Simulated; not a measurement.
# Mn3Al: freezing in a mode, part 2 of 3

Aim: for Mn3Al, trace the energy along mode 4.

unnamed code; DFT PBEsol, scalar-relativistic, plane waves, PAW. Earlier steps stand in the parts before.

### 6 Point x = -0.150 Å

File input.yaml:

```yaml
crystal:
  lattice:
    - [0.0, 2.8417074308, 2.8417074308]
    - [2.8417074308, 0.0, 2.8417074308]
    - [2.8417074308, 2.8417074308, 0.0]
  atoms:
    - { symbol: Mn, position: [0.7390443072, 0.7609556928, 0.7609556928], spin: -1.18 }
    - { symbol: Mn, position: [0.2390443072, 0.2609556928, 0.2609556928], spin: -1.18 }
    - { symbol: Mn, position: [0.0263925833, -0.0263925833, -0.0263925833], spin: 2.4 }
    - { symbol: Al, position: [0.4908756783, 0.5091243217, 0.5091243217] }
basis:
  ecutwfc: 420
kpoints:
  mp_grid: { grid: [14, 14, 14] }
hamiltonian:
  xc: pbesol
scf:
  occupations: { method: gaussian, width: 0.15 }
output:
  forces: true
  stress: true
  eigenvalues: true
  populations: true
magnetization:
  spin_polarized: true
```

The run is started by

```console
$ dft run input.yaml --threads 2 --pin off --max-ram 5120MiB --backend cpu --events-out ev --progress --plain --runs-dir out
```

What it wrote, cut to the lines that bear on the results:

```text
[...]
SCF converged after 15 iterations
Magnetization: 0.0088 μB (24.0044 up, 23.9956 down)
Absolute magnetization: 4.2418 μB (∫|ρ↑−ρ↓|, with the PAW one-centre terms)
Spin contamination: 1.4669 ħ² per cell (⟨S²⟩ above its minimum at these occupations)
[...]
        1.470144      -0.000000       0.000000
       -0.000000       0.074507       0.000000
        0.000000       0.000000       0.074507
  P = ⅓ Tr σ = 0.5397 GPa (5.397 kbar)
--- Band table (eV; the first three rows and the last of 488) ---
[...]
--- Löwdin populations: 4 sites ---
  site symbol       q [e]    m [muB]
     0     Mn     14.6689    -1.0782
     1     Mn     14.6689    -1.0782
     2     Mn     14.4884     2.1485
     3     Al      3.6991     0.0184
  spilling = 0.009887 (of n_electrons = 48.000000)
```

Run time: 81 s. Hardware: 2 threads of Arm Neoverse V1, shared host; peak memory 0.89 GiB.

### 7 Variant: xc r2scan, pseudopotentials.kind paw, pseudopotentials.source jth

input.yaml: that of step 6 with these lines changed.

```diff
@@ -15,3 +15,4 @@
 hamiltonian:
-  xc: pbesol
+  xc: r2scan
+  pseudopotentials: { kind: paw, source: jth }
 scf:
@@ -20,5 +21,4 @@
   forces: true
+  eigenvalues: true
   stress: true
-  eigenvalues: true
-  populations: true
 magnetization:
```

The run is started by

```console
$ dft run input.yaml --threads 2 --pin off --max-ram 5120MiB --backend cpu --events-out ev --progress --plain --runs-dir out
```

What it wrote:

```text
Warning: basis.ecutwfc = 420 eV is below the records' recommended 1290 eV, and the density's cutoff is lower with it unless basis.ecutrho_ratio is high enough to keep the records' density cutoff: compare with a run at a higher cutoff
Warning: <dir> the checks of this Mn dataset prove no rule for summing its radial tables, as where they were carried onto another mesh than they were made on, and Gregory's rule is taken, under which a leading mesh point left out moves its sums only by what lay on the interval it spanned. That does not make them correct, and they differ from Quantum ESPRESSO's on this file; a re-export a fraction of a mesh step off can move them. hamiltonian.pseudopotentials.radial_quadrature: simpson_from_first_knot sums it by `pw.x`'s rule; on a PAW file no value gives `pw.x`'s numbers. What more to know: hamiltonian.pseudopotentials.radial_quadrature, in the input reference
Warning: <dir> the checks of this Al dataset prove no rule for summing its radial tables, as where they were carried onto another mesh than they were made on, and Gregory's rule is taken, under which a leading mesh point left out moves its sums only by what lay on the interval it spanned. That does not make them correct, and they differ from Quantum ESPRESSO's on this file; a re-export a fraction of a mesh step off can move them. hamiltonian.pseudopotentials.radial_quadrature: simpson_from_first_knot sums it by `pw.x`'s rule; on a PAW file no value gives `pw.x`'s numbers. What more to know: hamiltonian.pseudopotentials.radial_quadrature, in the input reference
Warning: RAYON_NUM_THREADS=2 ignored (pool sized by the plan → 2); use --threads N
[... 2 set-up lines as earlier in the session ...]
Pseudopotential: Mn, paw, valence charge 15, recommended cutoff 1290 eV (normal), Mn.paw
Pseudopotential: Al, paw, valence charge 3, recommended cutoff 570 eV (normal), Al.paw
Functional definition: r2SCAN
  parameter k0 = 0.174
  parameter k1 = 0.065
  parameter a1 = 4.9479
  exchange = r2scan_x(k0 = k0, k1 = k1, a1 = a1)
  correlation = r2scan_c
Crystal: 4 atoms, lattice volume = 45.895 Å³
Basis set: ecut = 420 eV, 893 PW (Γ), exchange–correlation on 108×108×108 points (64 copies of the dense FFT grid, shifted against one another)
Bands: 32, of which v1, the nominal top of the filled ones, is band 24 counted from 1 (23 counted from 0)
[... 2 set-up lines as earlier in the session ...]
Magnetic group: BNS 107.227 (UNI 887), of the structure as read, at distance tolerance 3.6e-5 Å
k-points: 244 of 2744 (time reversal used)
Non-local potential: Mn, projectors of the file, l = 0: 2, l = 1: 2, l = 2: 2
Non-local potential: Al, projectors of the file, l = 0: 2, l = 1: 2
[... 1 set-up line as earlier in the session ...]
PAW frozen core: Mn, regenerated for the run's functional (the file was generated under x = pbe(κ = 0.804, μ = 0.2195149727645171), c = pbe(β = 0.06672455060314922))
PAW frozen core: Al, regenerated for the run's functional (the file was generated under x = pbe(κ = 0.804, μ = 0.2195149727645171), c = pbe(β = 0.06672455060314922))
PAW one-centre angular grid: Mn, 590 points (default); XC on 160 Gauss nodes
PAW one-centre angular grid: Al, 302 points (default); XC on 160 Gauss nodes
[... 1 set-up line as earlier in the session ...]
Starting moments: Σ|m| = 4.76 μB on 3 of 4 sites
[... 1 set-up line as earlier in the session ...]
Functional: x = r2scan, c = r2scan; τ floored in thin density (d = 2e-4 eV/Å³)
SCF iter   1: F=—  HF=-12251.187428 eV  |F-HF|=—  |Δ(HF+E_count)|=         —  Δρ=9.27e-2 (↑9.07e-2 ↓9.27e-2)  dr2=1.42e1  dr2_τ=4.40e-2  dr2_m=6.10e-2  M=0.005 μB ∫|m|=4.491 μB  β_m=0.32  ethr=3.10e-3  ⟨swp⟩=7.6  Hψ=85900  notcnv=0
Mixer restart at iter 1: flushing history
preconditioner: auto → Kerker (q_TF=auto, 2.749 Å⁻¹)  [metal: Δε(μ)=0.005 eV  Ē_g=5.738 eV  σ=0.150 eV  W_gap=0.02  n_scr=14 (ndim 8)  ℏωp=26.9 eV  f_vac=0.002  D(μ)=3.28/eV (n_scr^D=26)]
spin=Collinear: Kerker preconditioning applied to the charge; magnetization (m = ρ↑ − ρ↓) channel mixes plain (no charge-response kernel on spin).
SCF iter   2: F=—  HF=-12249.897035 eV  |F-HF|=—  |Δ(HF+E_count)|=    1.29e0  Δρ=4.65e-2 (↑4.24e-2 ↓4.65e-2)  dr2=2.98e0  dr2_τ=6.48e-2  dr2_m=1.26e-1  M=0.003 μB ∫|m|=4.748 μB  β_m=0.30  ethr=3.10e-3  ⟨swp⟩=3.0  Hψ=36042  notcnv=0  defer=621  κ⁻¹=1.0e0(r=1)
SCF iter   3: F=—  HF=-12250.047562 eV  |F-HF|=—  |Δ(HF+E_count)|=   1.51e-1  Δρ=2.56e-2 (↑2.35e-2 ↓2.56e-2)  dr2=3.44e-1  dr2_τ=5.03e-3  dr2_m=1.44e-1  M=0.001 μB ∫|m|=5.038 μB  β_m=0.30  ethr=3.10e-3  ⟨swp⟩=2.0  Hψ=27497  notcnv=0  defer=630  κ⁻¹=2.3e-2(r=2)
SCF iter   4: F=—  HF=-12250.089876 eV  |F-HF|=—  |Δ(HF+E_count)|=   4.23e-2  Δρ=1.79e-2 (↑1.79e-2 ↓1.77e-2)  dr2=7.69e-2  dr2_τ=2.86e-3  dr2_m=1.01e-1  M=0.000 μB ∫|m|=5.274 μB  β_m=0.30  ethr=7.17e-4  ⟨swp⟩=2.2  Hψ=20776  notcnv=0  defer=646  κ⁻¹=4.0e-3(r=3)
SCF iter   5: F=—  HF=-12250.321133 eV  |F-HF|=—  |Δ(HF+E_count)|=         —  Δρ=2.14e-2 (↑2.14e-2 ↓1.92e-2)  dr2=2.35e-2  dr2_τ=4.03e-3  dr2_m=1.63e-1  M=0.000 μB ∫|m|=6.149 μB  β_m=0.30  ethr=1.60e-4  ⟨swp⟩=2.0  Hψ=33202  notcnv=0  defer=654
Mixer restart at iter 5: flushing history
SCF iter   6: F=—  HF=-12250.333876 eV  |F-HF|=—  |Δ(HF+E_count)|=   1.27e-2  Δρ=1.79e-2 (↑1.79e-2 ↓1.66e-2)  dr2=1.84e-2  dr2_τ=2.22e-3  dr2_m=1.17e-1  M=0.000 μB ∫|m|=6.253 μB  β_m=0.30  ethr=4.89e-5  ⟨swp⟩=1.3  Hψ=17629  notcnv=0  defer=638  κ⁻¹=1.0e0(r=1)
SCF iter   7: F=—  HF=-12250.356824 eV  |F-HF|=—  |Δ(HF+E_count)|=   2.29e-2  Δρ=2.03e-3 (↑1.85e-3 ↓2.03e-3)  dr2=2.07e-3  dr2_τ=7.34e-5  dr2_m=9.59e-4  M=0.000 μB ∫|m|=6.689 μB  β_m=0.30  ethr=3.83e-5  ⟨swp⟩=2.3  Hψ=29903  notcnv=0  defer=691  κ⁻¹=7.1e-3(r=2)
SCF iter   8: F=—  HF=-12250.358930 eV  |F-HF|=—  |Δ(HF+E_count)|=   2.11e-3  Δρ=1.64e-3 (↑1.64e-3 ↓8.88e-4)  dr2=1.27e-3  dr2_τ=2.28e-5  dr2_m=3.95e-4  M=0.000 μB ∫|m|=6.701 μB  β_m=0.30  ethr=4.32e-6  ⟨swp⟩=2.1  Hψ=23058  notcnv=0  defer=678  κ⁻¹=2.3e-3(r=3)
SCF iter   9: F=—  HF=-12250.360751 eV  |F-HF|=—  |Δ(HF+E_count)|=   1.82e-3  Δρ=1.32e-3 (↑1.32e-3 ↓6.62e-4)  dr2=9.38e-4  dr2_τ=1.54e-5  dr2_m=2.39e-4  M=0.000 μB ∫|m|=6.711 μB  β_m=0.30  ethr=2.64e-6  ⟨swp⟩=1.5  Hψ=16982  notcnv=0  defer=678  κ⁻¹=3.2e-4(r=4)
SCF iter  10: F=—  HF=-12250.361799 eV  |F-HF|=—  |Δ(HF+E_count)|=   1.05e-3  Δρ=4.49e-4 (↑4.49e-4 ↓3.03e-4)  dr2=4.12e-5  dr2_τ=4.50e-6  dr2_m=3.28e-5  M=0.000 μB ∫|m|=6.750 μB  β_m=0.30  ethr=1.95e-6  ⟨swp⟩=2.9  Hψ=29235  notcnv=0  defer=678  κ⁻¹=2.9e-5(r=5)
SCF iter  11: F=—  HF=-12250.362366 eV  |F-HF|=—  |Δ(HF+E_count)|=   5.67e-4  Δρ=3.02e-4 (↑3.02e-4 ↓1.56e-4)  dr2=2.45e-5  dr2_τ=1.38e-6  dr2_m=1.20e-5  M=0.000 μB ∫|m|=6.748 μB  β_m=0.30  ethr=8.58e-8  ⟨swp⟩=2.8  Hψ=26024  notcnv=0  defer=672  κ⁻¹=1.1e-5(r=6)
SCF iter  12: F=—  HF=-12250.362582 eV  |F-HF|=—  |Δ(HF+E_count)|=   2.16e-4  Δρ=1.93e-4 (↑1.93e-4 ↓9.65e-5)  dr2=1.36e-5  dr2_τ=3.28e-7  dr2_m=5.06e-6  M=0.000 μB ∫|m|=6.746 μB  β_m=0.30  ethr=5.11e-8  ⟨swp⟩=2.5  Hψ=27174  notcnv=0  defer=672  κ⁻¹=5.9e-6(r=7)
SCF iter  13: F=—  HF=-12250.362627 eV  |F-HF|=—  |Δ(HF+E_count)|=   4.56e-5  Δρ=1.20e-4 (↑1.20e-4 ↓3.79e-5)  dr2=3.29e-6  dr2_τ=5.88e-8  dr2_m=1.79e-6  M=0.000 μB ∫|m|=6.744 μB  β_m=0.30  ethr=2.83e-8  ⟨swp⟩=2.0  Hψ=26895  notcnv=0  defer=672  κ⁻¹=2.1e-6(r=8)
SCF iter  14: F=—  HF=-12250.362637 eV  |F-HF|=—  |Δ(HF+E_count)|=   9.51e-6  Δρ=6.88e-5 (↑6.88e-5 ↓3.17e-5)  dr2=1.12e-6  dr2_τ=2.64e-8  dr2_m=7.49e-7  M=0.000 μB ∫|m|=6.745 μB  β_m=0.30  ethr=6.86e-9  ⟨swp⟩=2.0  Hψ=27172  notcnv=0  defer=672  κ⁻¹=2.0e-6(r=8)
SCF iter  15: F=—  HF=-12250.362640 eV  |F-HF|=—  |Δ(HF+E_count)|=   2.88e-6  Δρ=2.95e-5 (↑2.95e-5 ↓1.82e-5)  dr2=4.60e-7  dr2_τ=1.42e-8  dr2_m=6.69e-8  M=0.000 μB ∫|m|=6.746 μB  β_m=0.30  ethr=2.33e-9  ⟨swp⟩=2.2  Hψ=27601  notcnv=0  defer=672  κ⁻¹=6.1e-5(r=8)
SCF iter  16: F=—  HF=-12250.362641 eV  |F-HF|=—  |Δ(HF+E_count)|=   8.43e-7  Δρ=2.24e-5 (↑2.24e-5 ↓1.27e-5)  dr2=3.15e-7  dr2_τ=7.61e-9  dr2_m=3.37e-8  M=0.000 μB ∫|m|=6.747 μB  β_m=0.36  ethr=9.58e-10  ⟨swp⟩=2.4  Hψ=20801  notcnv=0  defer=672  κ⁻¹=2.0e-5(r=8)
SCF iter  17: F=—  HF=-12250.362642 eV  |F-HF|=—  |Δ(HF+E_count)|=   1.33e-6  Δρ=5.13e-6 (↑5.13e-6 ↓4.19e-6)  dr2=2.16e-8  dr2_τ=4.31e-10  dr2_m=2.37e-9  M=0.000 μB ∫|m|=6.746 μB  β_m=0.96  ethr=6.57e-10  ⟨swp⟩=2.5  Hψ=25015  notcnv=0  defer=672  κ⁻¹=3.7e-7(r=8)
SCF iter  18: F=—  HF=-12250.362642 eV  |F-HF|=—  |Δ(HF+E_count)|=   2.84e-7  Δρ=2.59e-6 (↑2.59e-6 ↓1.58e-6)  dr2=4.07e-9  dr2_τ=1.48e-10  dr2_m=3.91e-10  M=0.000 μB ∫|m|=6.746 μB  β_m=0.67  ethr=4.51e-11  ⟨swp⟩=3.0  Hψ=29254  notcnv=0  defer=672  κ⁻¹=4.3e-6(r=8)
SCF iter  19: F=—  HF=-12250.362642 eV  |F-HF|=—  |Δ(HF+E_count)|=   8.35e-9  Δρ=1.93e-6 (↑1.93e-6 ↓1.20e-6)  dr2=2.71e-9  dr2_τ=7.25e-11  dr2_m=1.11e-10  M=0.000 μB ∫|m|=6.746 μB  β_m=1.00  ethr=8.48e-12  ⟨swp⟩=2.1  Hψ=21071  notcnv=0  defer=672  κ⁻¹=1.4e-5(r=8)
SCF iter  20: F=-12250.362642 eV  HF=-12250.362642 eV  |F-HF|=2.52e-8  |Δ(HF+E_count)|=   1.20e-8  Δρ=3.41e-6 (↑3.41e-6 ↓2.96e-6)  dr2=2.45e-8  dr2_τ=1.50e-10  dr2_m=1.11e-10  M=0.000 μB ∫|m|=6.746 μB  ethr=5.65e-12  ⟨swp⟩=7.7  Hψ=67021  notcnv=0
SCF 1 converged in 20 iterations: F = -12250.362642 eV  dr2 = 2.45e-8
this state was not tested for a lower state beside it, because the mixer in use, unlike msr1, does not test its closes by its own steps (another_mixer; see scf.mixing.algorithm and scf.lower_state_search)
SCF converged after 20 iterations
Magnetization: 0.0000 μB (24.0000 up, 24.0000 down)
Absolute magnetization: 6.7463 μB (∫|ρ↑−ρ↓|, with the PAW one-centre terms)
Spin contamination: 2.9548 ħ² per cell (⟨S²⟩ above its minimum at these occupations)
Per-site moments (μB) at R_I (Å): [(-1.5478111380621826, 0.9672518489381993), (-1.547811138062184, 0.9672518489381997), (3.0749266913669024, 0.9672518489381993), (0.03002696518220387, 1.0126859399892363)]
Free energy (F): -12250.362642 eV
Harris-Foulkes:  -12250.362642 eV  (|F-HF|=2.52e-8)
Internal energy: -12250.339238 eV  (E = F + TS)
E sigma→0 (E₀):  -12250.350940 eV
Entropy (-TS):   -0.023404 eV (-5.851 meV/atom)
Fermi energy:    18.290899 eV
--- Per-component energies (eV) ---
  E_band       = -590.297745
  E_kinetic    = 1073.569280
  E_local      = -4871.272746  (includes V_loc(G=0)·N_el)
  E_nonlocal   = -397.155758
  E_hartree    = 1989.407394
  E_xc         = -326.383219
  E_vxc        = -479.257583  (∫ρ·V_xc dr)
  E_paw        = -3916.521438  (= ΣΔE_a)
  E_vpaw       = 67.542392  (= ΣTr[D̂ρ^β])
  E_aug_tail   = 0.003011  (compensation charges beyond the density's cutoff)
  E_vtau       = 37.459710  (kinetic-family band-sum trace: ∫τ·v_τ [+ j·A + Jᵃ·Aᵃ] dr)
  E_ewald      = -5801.086583
  E_core_change = -0.899180  (= ΣΔE_core)
  E_smearing   = -0.023404  (= −TS)
  E_closure    = 0.000000  (closes the sum)
  Σ components = -12250.362642   (vs F -12250.362642, Δ=0.00e0)
--- Forces (eV/Å), atoms counted from 1 ---
  atom   1  Mn    -0.88795199     0.00000000    -0.00000000
  atom   2  Mn    -0.88795199     0.00000000     0.00000000
  atom   3  Mn     2.03538784     0.00000000     0.00000000
  atom   4  Al    -0.25950242     0.00000000     0.00000000
  max |Σ_I F_I| component: 1.86e-5 eV/Å
--- Stress (GPa, compression-positive) ---
       17.234134      -0.000000       0.000000
       -0.000000      16.648096       0.000000
        0.000000       0.000000      16.648096
  P = ⅓ Tr σ = 16.8434 GPa (168.434 kbar)
--- Band table (eV; the first three rows and the last of 488) ---
  k-point 0 ↑: bands = ["-66.2885", "-62.8929", "-62.8633", "-33.7703", "-33.7595", "-33.7595", "-30.4531", "-30.4531", "-30.4056", "-30.3043", "-30.3043", "-30.3011", "7.7556", "13.6132", "13.7389", "14.7730", "14.7730", "14.8291", "15.3596", "15.4670", "15.4670", "17.5321", "17.8407", "19.6252", "19.6735", "19.7627", "19.7970", "19.7970", "24.4292", "24.4293", "24.4750", "25.4401"]
  k-point 1 ↑: bands = ["-66.2884", "-62.8925", "-62.8638", "-33.7715", "-33.7603", "-33.7596", "-30.4537", "-30.4532", "-30.4053", "-30.3056", "-30.3054", "-30.3023", "7.8364", "13.6105", "13.7301", "14.7473", "14.7875", "14.8238", "15.3379", "15.4817", "15.5120", "17.5283", "17.8334", "19.4965", "19.5471", "19.7075", "19.8250", "19.8389", "23.8239", "24.3739", "24.4145", "25.3337"]
  k-point 2 ↑: bands = ["-66.2882", "-62.8915", "-62.8651", "-33.7728", "-33.7609", "-33.7587", "-30.4520", "-30.4510", "-30.4007", "-30.3098", "-30.3077", "-30.3058", "8.0763", "13.6084", "13.7110", "14.6516", "14.8157", "14.8201", "15.1596", "15.6403", "15.6487", "17.5217", "17.8153", "19.2608", "19.3180", "19.5228", "19.8312", "19.8326", "22.7344", "24.2595", "24.2901", "25.3294"]
  k-point 243 ↓: bands = ["-65.0657", "-65.0635", "-61.7878", "-32.6667", "-32.5917", "-32.5671", "-32.5639", "-32.5258", "-32.4421", "-29.2836", "-29.2824", "-29.2782", "11.5273", "12.8809", "13.3254", "13.9066", "15.3514", "15.4466", "15.6355", "15.7225", "16.0921", "16.1897", "16.4737", "16.6205", "19.2083", "19.2905", "19.8883", "20.0134", "20.2101", "20.2456", "20.6812", "26.2854"]
```

It took 2.3 min on 2 threads of Arm Neoverse V1, shared host; peak memory 0.89 GiB.

```csv
run,ending,energy change,pressure (GPa),gap (eV),abs. moment (μB),force (eV/Å),cycles,time
step 6,converged,-,0.5,0.00,4.24,1.00,15,81 s
variant,converged,not comparable,16.8,0.00,6.75,2.04,20,2.3 min
```

Total energies don't compare across a change of functional and potentials; the pressure goes from 0.5 to 16.8 GPa, the absolute moment goes from 4.24 to 6.75 μB and the largest force goes from 1.00 to 2.04 eV/Å. The cutoff is far under what these potentials recommend, so these values carry a basis error that can be large. Cost: 20 SCF cycles against 15, 2.3 min against 81 s.

### 8 At x = 0.075 Å

File input.yaml:

```yaml
crystal:
  lattice:
    - [0.0, 2.8417074308, 2.8417074308]
    - [2.8417074308, 0.0, 2.8417074308]
    - [2.8417074308, 2.8417074308, 0.0]
  atoms:
    - { symbol: Mn, position: [0.7554778464, 0.7445221536, 0.7445221536], spin: -1.18 }
    - { symbol: Mn, position: [0.2554778464, 0.2445221536, 0.2445221536], spin: -1.18 }
    - { symbol: Mn, position: [-0.0131962916, 0.0131962916, 0.0131962916], spin: 2.4 }
    - { symbol: Al, position: [0.5045621608, 0.4954378392, 0.4954378392] }
basis:
  ecutwfc: 420
kpoints:
  mp_grid: { grid: [14, 14, 14] }
hamiltonian:
  xc: pbesol
scf:
  occupations: { method: gaussian, width: 0.15 }
output:
  forces: true
  stress: true
  eigenvalues: true
  populations: true
magnetization:
  spin_polarized: true
```

The run is started by

```console
$ dft run input.yaml --threads 2 --pin off --max-ram 5120MiB --backend cpu --events-out ev --progress --plain --runs-dir out
```

What it wrote, cut to the lines that bear on the results:

```text
[...]
SCF converged after 15 iterations
Magnetization: 0.0078 μB (24.0039 up, 23.9961 down)
Absolute magnetization: 4.5520 μB (∫|ρ↑−ρ↓|, with the PAW one-centre terms)
Spin contamination: 1.6194 ħ² per cell (⟨S²⟩ above its minimum at these occupations)
[...]
        0.367911      -0.000000       0.000000
       -0.000000       0.032477      -0.000000
        0.000000      -0.000000       0.032477
  P = ⅓ Tr σ = 0.1443 GPa (1.443 kbar)
--- Band table (eV; the first three rows and the last of 488) ---
[...]
--- Löwdin populations: 4 sites ---
  site symbol       q [e]    m [muB]
     0     Mn     14.6679    -1.1568
     1     Mn     14.6679    -1.1568
     2     Mn     14.4732     2.3066
     3     Al      3.7097     0.0164
  spilling = 0.010025 (of n_electrons = 48.000000)
```

Wall time 83 s (2 threads of Arm Neoverse V1, shared host); peak memory 0.89 GiB.

(Continued in part 3 of 3.)
